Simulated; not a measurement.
**C2H5AlO: one molecule under many settings**

Aim: run C2H5AlO under a spread of inputs, and see what each costs and gives.

The runs use an electronic-structure code, Gaussian basis; the settings change from run to run.

### Step 1. The molecule

An earlier PBE0-D4 in a triple-zeta def2 set relaxation fixed the geometry.

SMILES `[OH][Al]1[CH2][CH2]1`, 9 atoms, charge 0, spin multiplicity 1.

Atoms are counted from 1 here; the program's logs count them from 0.

Bond lengths: O1–Al2 1.687 Å, O1–H5 0.956 Å, Al2–C3 1.886 Å, Al2–C4 1.892 Å, C3–C4 1.619 Å, C3–H6 1.089 Å, C3–H7 1.089 Å, C4–H8 1.089 Å, C4–H9 1.089 Å. Angles: Al2–O1–H5 123.8°, O1–Al2–C3 153.1°, O1–Al2–C4 156.2°, C3–Al2–C4 50.7°, Al2–C3–C4 64.8°, Al2–C3–H6 123.1°, Al2–C3–H7 123.0°, C4–C3–H6 113.8°, C4–C3–H7 113.7°, H6–C3–H7 109.5°, Al2–C4–C3 64.4°, Al2–C4–H8 123.1°, Al2–C4–H9 123.2°, C3–C4–H8 113.7°, C3–C4–H9 113.8°, H8–C4–H9 109.5°.

### Step 2. BHLYP/6-31++G**

This run has charge -1, multiplicity 2, high accuracy.

File in.yaml:

```yaml
crystal:
  periodic: [false, false, false]
  atoms:
    - {symbol: O, position_ang: [-0.446362, 1.463254, -2.087370]}
    - {symbol: Al, position_ang: [-0.117510, 0.519615, -0.728164]}
    - {symbol: C, position_ang: [1.005663, -0.111495, 0.649505]}
    - {symbol: C, position_ang: [-0.491950, -0.726277, 0.645547]}
    - {symbol: H, position_ang: [-1.289957, 1.472104, -2.536696]}
    - {symbol: H, position_ang: [1.785500, -0.854083, 0.486949]}
    - {symbol: H, position_ang: [1.237699, 0.471672, 1.539505]}
    - {symbol: H, position_ang: [-0.523985, -1.802259, 0.479122]}
    - {symbol: H, position_ang: [-1.070598, -0.478730, 1.534501]}
basis:
  gaussian: {orbitals: "6-31++G**"}
total_charge: -1
magnetization: {spin_polarized: true, initial_magnetization: 1}
hamiltonian: {xc: {name: BHLYP}}
accuracy: high
```

On the command line:

```bash
> dft run in.yaml --threads 2 --pin off --events-out ev --progress --plain --max-ram 4352MiB
```

The program printed:

```text
Functional definition: BHLYP
  name "BHLYP"
  cite "Becke, J. Chem. Phys. 98, 1372 (1993) doi:10.1063/1.464304"
  cite "Becke, Phys. Rev. A 38, 3098 (1988) doi:10.1103/PhysRevA.38.3098"
  cite "Lee, Yang & Parr, Phys. Rev. B 37, 785 (1988) doi:10.1103/PhysRevB.37.785"
  parameter a = 0.5
  exchange = (1 - a)*b88_x + a*exact_x
  correlation = lyp_c
2276 factors; integrals over basis functions are off by at most 3.5e-9 eV
mean field evaluation 1: about -10789.7980 eV, gradient 3.6e1 eV
mean field evaluation 2: about -10786.9516 eV, gradient 4.3e1 eV
mean field evaluation 4: about -10796.2249 eV, gradient 8.2e-1 eV
mean field evaluation 8: about -10796.2731 eV, gradient 1.7e-1 eV
mean field evaluation 16: about -10796.2743 eV, gradient 2.7e-3 eV
mean field evaluation 32: about -10796.2743 eV, gradient 2.7e-7 eV
mean field -10796.27433224 eV, -396.7557637321 hartree, gradient 9.4e-8 eV, S^2 0.751048; 4 other end points of the search recorded, 0 dependent functions left out
reference -10796.27435413 eV, -396.7557645367 hartree; 20, 19 occupied and 90, 91 virtual orbitals, 2276 factors
Total energy: -10796.27435413 eV, -396.7557645367 hartree
```

It took 6 s on 2 threads of AMD EPYC 9R45, shared host; peak memory 0.57 GiB.

⟨S²⟩ 0.751.

### Step 3. wB97/def2-mTZVP

Options: unrestricted orbitals, atoms shaken by 0.15 Å.

File in.yaml:

```yaml
crystal:
  periodic: [false, false, false]
  atoms:
    - {symbol: O, position_ang: [-0.668095, 1.288751, -2.325421]}
    - {symbol: Al, position_ang: [-0.113510, 0.488057, -0.671191]}
    - {symbol: C, position_ang: [1.000974, -0.058964, 0.764445]}
    - {symbol: C, position_ang: [-0.601914, -0.550523, 0.602903]}
    - {symbol: H, position_ang: [-1.274793, 1.490160, -2.743276]}
    - {symbol: H, position_ang: [1.791129, -0.998755, 0.366839]}
    - {symbol: H, position_ang: [1.148688, 0.533129, 1.801815]}
    - {symbol: H, position_ang: [-0.536941, -2.061338, 0.225012]}
    - {symbol: H, position_ang: [-1.009771, -0.375943, 1.710789]}
basis:
  gaussian: {orbitals: def2-mTZVP}
magnetization: {spin_polarized: true, initial_magnetization: 0}
hamiltonian: {xc: {name: wB97}}
output: {forces: true}
```

The command is unchanged.

The program printed (excerpt; [...] marks lines left out):

```text
Functional definition: wB97
  name "wB97"
  cite "Chai & Head-Gordon, J. Chem. Phys. 128, 084106 (2008) doi:10.1063/1.2834918"
  cite "Becke, J. Chem. Phys. 107, 8554 (1997) doi:10.1063/1.475007"
[...]
  # The coefficients of nought are those of the uniform gas.
[...]
      + integral(e_c_pw_opposite_spin*poly(b97_u_opposite, 1, cos1, cos2, cos3, cos4))
971 factors; their error is unknown
349 factors; integrals over basis functions are off by at most 2.3e-5 eV
[...]
mean field -10793.91597538 eV, -396.6690957160 hartree, gradient 6.2e-5 eV, S^2 0.000000; 0 other end points of the search recorded, 0 dependent functions left out
[...]
reference -10793.91596427 eV, -396.6690953079 hartree; 19, 19 occupied and 80, 80 virtual orbitals, 971 factors
Total energy: -10793.91596427 eV, -396.6690953079 hartree
Atom 0 at    -0.668095     1.288751    -2.325421 Å, force    19.271141    -7.130637    15.017492 eV/Å
Atom 1 at    -0.113510     0.488057    -0.671191 Å, force    -0.471088     4.423733    -6.298094 eV/Å
Atom 2 at     1.000974    -0.058964     0.764445 Å, force     1.070548    -1.481716    -0.387507 eV/Å
Atom 3 at    -0.601914    -0.550523     0.602903 Å, force    -0.087983    -6.245603     5.389632 eV/Å
Atom 4 at    -1.274793     1.490160    -2.743276 Å, force   -17.593344     5.480738   -11.509190 eV/Å
Atom 5 at     1.791129    -0.998755     0.366839 Å, force    -2.063381     3.133771     1.999081 eV/Å
Atom 6 at     1.148688     0.533129     1.801815 Å, force     0.251607    -1.782110    -2.691002 eV/Å
Atom 7 at    -0.536941    -2.061338     0.225012 Å, force    -0.540683     4.530783     1.351327 eV/Å
Atom 8 at    -1.009771    -0.375943     1.710789 Å, force     0.163183    -0.928958    -2.871739 eV/Å
Dipole moment:    -0.065183     0.019714     0.100357 e Å
```

Wall time 3.1 s (2 threads of AMD EPYC 9R45, shared host).

Largest force 25.451 eV/Å, dipole 0.58 D, ⟨S²⟩ 0.000.

### Step 4. revPBE/cc-pVTZ

Set apart from the defaults: unrestricted orbitals, D4 dispersion.

File in.yaml:

```yaml
crystal:
  periodic: [false, false, false]
  atoms:
    - {symbol: O, position_ang: [-0.446362, 1.463254, -2.087370]}
    - {symbol: Al, position_ang: [-0.117510, 0.519615, -0.728164]}
    - {symbol: C, position_ang: [1.005663, -0.111495, 0.649505]}
    - {symbol: C, position_ang: [-0.491950, -0.726277, 0.645547]}
    - {symbol: H, position_ang: [-1.289957, 1.472104, -2.536696]}
    - {symbol: H, position_ang: [1.785500, -0.854083, 0.486949]}
    - {symbol: H, position_ang: [1.237699, 0.471672, 1.539505]}
    - {symbol: H, position_ang: [-0.523985, -1.802259, 0.479122]}
    - {symbol: H, position_ang: [-1.070598, -0.478730, 1.534501]}
basis:
  gaussian: {orbitals: cc-pVTZ}
magnetization: {spin_polarized: true, initial_magnetization: 0}
hamiltonian: {xc: {name: revPBE}, dispersion: d4}
```

The command is unchanged.

The program printed:

```text
Functional definition: revPBE
  name "revPBE"
  cite "Zhang & Yang, Phys. Rev. Lett. 80, 890 (1998) doi:10.1103/PhysRevLett.80.890"
  cite "Perdew, Burke & Ernzerhof, Phys. Rev. Lett. 77, 3865 (1996) doi:10.1103/PhysRevLett.77.3865"
  parameter kappa = 1.245
  parameter beta = 0.06672455060314922
  exchange = pbe_x(kappa = kappa, mu = beta*pi^2/3)
  correlation = pbe_c(beta = beta)
1068 factors; their error is unknown
mean field evaluation 1: about -10777.3986 eV, gradient 7.0e1 eV
mean field evaluation 2: about -10700.2389 eV, gradient 1.3e2 eV
mean field evaluation 4: about -10798.1625 eV, gradient 5.1e0 eV
mean field evaluation 8: about -10798.2825 eV, gradient 2.4e-1 eV
mean field evaluation 16: about -10798.2595 eV, gradient 2.1e-4 eV
mean field -10798.25952848 eV, -396.8287183484 hartree, gradient 8.9e-6 eV, S^2 0.000000; 0 other end points of the search recorded, 0 dependent functions left out
reference -10798.25958593 eV, -396.8287204597 hartree; 19, 19 occupied and 175, 175 virtual orbitals, 1068 factors
Total energy: -10798.69482668 eV, -396.8447152623 hartree
```

Wall time 1.6 s (2 threads of AMD EPYC 9R45, shared host).

⟨S²⟩ 0.000.

### Step 5. PBE0/pcseg-2

Options: D4 dispersion.

in.yaml: that of step 4 with these lines changed.

```diff
@@ -13,4 +13,4 @@
 basis:
-  gaussian: {orbitals: cc-pVTZ}
-magnetization: {spin_polarized: true, initial_magnetization: 0}
-hamiltonian: {xc: {name: revPBE}, dispersion: d4}
+  gaussian: {orbitals: pcseg-2}
+hamiltonian: {xc: {name: PBE0}, dispersion: d4}
+output: {forces: true}
```

Same command.

The program printed (excerpt; [...] marks lines left out):

```text
Functional definition: PBE0
  name "PBE0"
  cite "Adamo & Barone, J. Chem. Phys. 110, 6158 (1999) doi:10.1063/1.478522"
  cite "Perdew, Burke & Ernzerhof, Phys. Rev. Lett. 77, 3865 (1996) doi:10.1103/PhysRevLett.77.3865"
  parent pbe
[...]
1008 factors; their error is unknown
[...]
mean field -10793.30222173 eV, -396.6465406855 hartree, gradient 5.9e-5 eV, S^2 0.000000; 0 other end points of the search recorded, 0 dependent functions left out
[...]
reference -10793.30226066 eV, -396.6465421162 hartree; 19, 19 occupied and 175, 175 virtual orbitals, 1008 factors
Total energy: -10793.41854976 eV, -396.6508156618 hartree
Atom 0 at    -0.446362     1.463254    -2.087370 Å, force    -0.125806    -0.041305    -0.013855 eV/Å
Atom 1 at    -0.117510     0.519615    -0.728164 Å, force     0.038145     0.005203     0.017011 eV/Å
Atom 2 at     1.005663    -0.111495     0.649505 Å, force     0.003011    -0.001743     0.002371 eV/Å
Atom 3 at    -0.491950    -0.726277     0.645547 Å, force    -0.008728    -0.013132     0.008925 eV/Å
Atom 4 at    -1.289957     1.472104    -2.536696 Å, force     0.104774     0.023636     0.024899 eV/Å
Atom 5 at     1.785500    -0.854083     0.486949 Å, force    -0.016418     0.019496     0.002319 eV/Å
Atom 6 at     1.237699     0.471672     1.539505 Å, force    -0.003029    -0.010626    -0.023407 eV/Å
Atom 7 at    -0.523985    -1.802259     0.479122 Å, force    -0.002193     0.025051     0.004755 eV/Å
Atom 8 at    -1.070598    -0.478730     1.534501 Å, force     0.010244    -0.006579    -0.023017 eV/Å
Dipole moment:    -0.284942     0.009081    -0.159612 e Å
```

Run time: 1.6 s. Hardware: 2 threads of AMD EPYC 9R45, shared host.

Largest force 0.133 eV/Å, dipole 1.57 D.

### Step 6. rPW86-PBE/6-31G*

Set apart from the defaults: multiplicity 3, atoms shaken by 0.03 Å, finite nuclei.

File in.yaml:

```yaml
crystal:
  periodic: [false, false, false]
  atoms:
    - {symbol: O, position_ang: [-0.424420, 1.459422, -2.111345]}
    - {symbol: Al, position_ang: [-0.106797, 0.543628, -0.717020]}
    - {symbol: C, position_ang: [0.999084, -0.054139, 0.650009]}
    - {symbol: C, position_ang: [-0.499696, -0.714505, 0.630442]}
    - {symbol: H, position_ang: [-1.319514, 1.485094, -2.510418]}
    - {symbol: H, position_ang: [1.762595, -0.814021, 0.528907]}
    - {symbol: H, position_ang: [1.234167, 0.490163, 1.543040]}
    - {symbol: H, position_ang: [-0.463803, -1.819779, 0.462145]}
    - {symbol: H, position_ang: [-1.073730, -0.408934, 1.529230]}
basis:
  gaussian: {orbitals: "6-31G*", nuclear_model: gaussian}
magnetization: {spin_polarized: true, initial_magnetization: 2}
hamiltonian: {xc: {name: rPW86-PBE}}
```

Same command.

The program printed:

```text
Functional definition: rPW86-PBE
  name "rPW86-PBE"
  cite "Murray, Lee & Langreth, J. Chem. Theory Comput. 5, 2754 (2009) doi:10.1021/ct900365q"
  cite "Perdew, Burke & Ernzerhof, Phys. Rev. Lett. 77, 3865 (1996) doi:10.1103/PhysRevLett.77.3865"
  parent pbe
  exchange = rpw86_x
  correlation = pbe_c
893 factors; their error is unknown
mean field evaluation 1: about -10797.5137 eV, gradient 5.7e1 eV
mean field evaluation 2: about -10702.6978 eV, gradient 1.3e2 eV
mean field evaluation 4: about -10810.6811 eV, gradient 7.6e0 eV
mean field evaluation 8: about -10811.0378 eV, gradient 2.9e-1 eV
mean field evaluation 16: about -10810.9881 eV, gradient 1.8e-3 eV
mean field evaluation 32: about -10801.9976 eV, gradient 2.9e1 eV
mean field -10810.98811680 eV, -397.2964853414 hartree, gradient 1.4e-5 eV, S^2 2.004163; 6 other end points of the search recorded, 0 dependent functions left out
reference -10810.98823166 eV, -397.2964895624 hartree; 20, 18 occupied and 54, 56 virtual orbitals, 893 factors
Total energy: -10810.98823166 eV, -397.2964895624 hartree
```

Wall time 3.6 s (2 threads of AMD EPYC 9R45, shared host).

⟨S²⟩ 2.004.

### Step 7. B3LYP/def2-TZVP

This run has unrestricted orbitals, density fitting with def2-universal-jkfit, a point charge of 1.00 e beside it, D3(BJ) with three-body dispersion.

File in.yaml:

```yaml
crystal:
  periodic: [false, false, false]
  atoms:
    - {symbol: O, position_ang: [-0.446362, 1.463254, -2.087370]}
    - {symbol: Al, position_ang: [-0.117510, 0.519615, -0.728164]}
    - {symbol: C, position_ang: [1.005663, -0.111495, 0.649505]}
    - {symbol: C, position_ang: [-0.491950, -0.726277, 0.645547]}
    - {symbol: H, position_ang: [-1.289957, 1.472104, -2.536696]}
    - {symbol: H, position_ang: [1.785500, -0.854083, 0.486949]}
    - {symbol: H, position_ang: [1.237699, 0.471672, 1.539505]}
    - {symbol: H, position_ang: [-0.523985, -1.802259, 0.479122]}
    - {symbol: H, position_ang: [-1.070598, -0.478730, 1.534501]}
basis:
  gaussian: {orbitals: def2-TZVP, fitting: {mean_field: def2-universal-jkfit}, point_charges: [{charge: 1.00, position_ang: [4.448, 0.956, 0.209]}]}
magnetization: {spin_polarized: true, initial_magnetization: 0}
hamiltonian: {xc: {name: B3LYP}, dispersion: d3bjatm}
output: {forces: true}
```

The command is unchanged.

The program printed (excerpt; [...] marks lines left out):

```text
Functional definition: B3LYP
  name "B3LYP"
  cite "Stephens, Devlin, Chabalowski & Frisch, J. Phys. Chem. 98, 11623 (1994) doi:10.1021/j100096a001"
  cite "Becke, Phys. Rev. A 38, 3098 (1988) doi:10.1103/PhysRevA.38.3098"
  cite "Lee, Yang & Parr, Phys. Rev. B 37, 785 (1988) doi:10.1103/PhysRevB.37.785"
  cite "Vosko, Wilk & Nusair, Can. J. Phys. 58, 1200 (1980) doi:10.1139/p80-159"
[...]
445 factors; integrals over basis functions are off by at most 8.8e-1 eV
[...]
mean field -10802.29608058 eV, -396.9770589022 hartree, gradient 3.4e-5 eV, S^2 0.000000; 0 other end points of the search recorded, 0 dependent functions left out
[...]
reference -10802.29634104 eV, -396.9770684739 hartree; 19, 19 occupied and 141, 141 virtual orbitals, 445 factors
Total energy: -10802.55237419 eV, -396.9864775185 hartree
Atom 0 at    -0.446362     1.463254    -2.087370 Å, force     0.373732    -0.086137     0.264929 eV/Å
Atom 1 at    -0.117510     0.519615    -0.728164 Å, force    -0.744511     0.038574    -0.339292 eV/Å
Atom 2 at     1.005663    -0.111495     0.649505 Å, force     0.844624     0.195041     0.187643 eV/Å
Atom 3 at    -0.491950    -0.726277     0.645547 Å, force    -0.138229    -0.009263    -0.115498 eV/Å
Atom 4 at    -1.289957     1.472104    -2.536696 Å, force    -0.181197     0.048603    -0.149185 eV/Å
Atom 5 at     1.785500    -0.854083     0.486949 Å, force     0.004975    -0.217593     0.086516 eV/Å
Atom 6 at     1.237699     0.471672     1.539505 Å, force    -0.043221    -0.026489     0.105980 eV/Å
Atom 7 at    -0.523985    -1.802259     0.479122 Å, force     0.059733     0.096656     0.004724 eV/Å
Atom 8 at    -1.070598    -0.478730     1.534501 Å, force     0.114194     0.016232    -0.058193 eV/Å
Dipole moment:    -0.655446    -0.037024    -0.222449 e Å
```

Wall time 1.6 s (2 threads of AMD EPYC 9R45, shared host).

Largest force 0.887 eV/Å, dipole 3.33 D, ⟨S²⟩ 0.000.

[end of part 1 of 2]
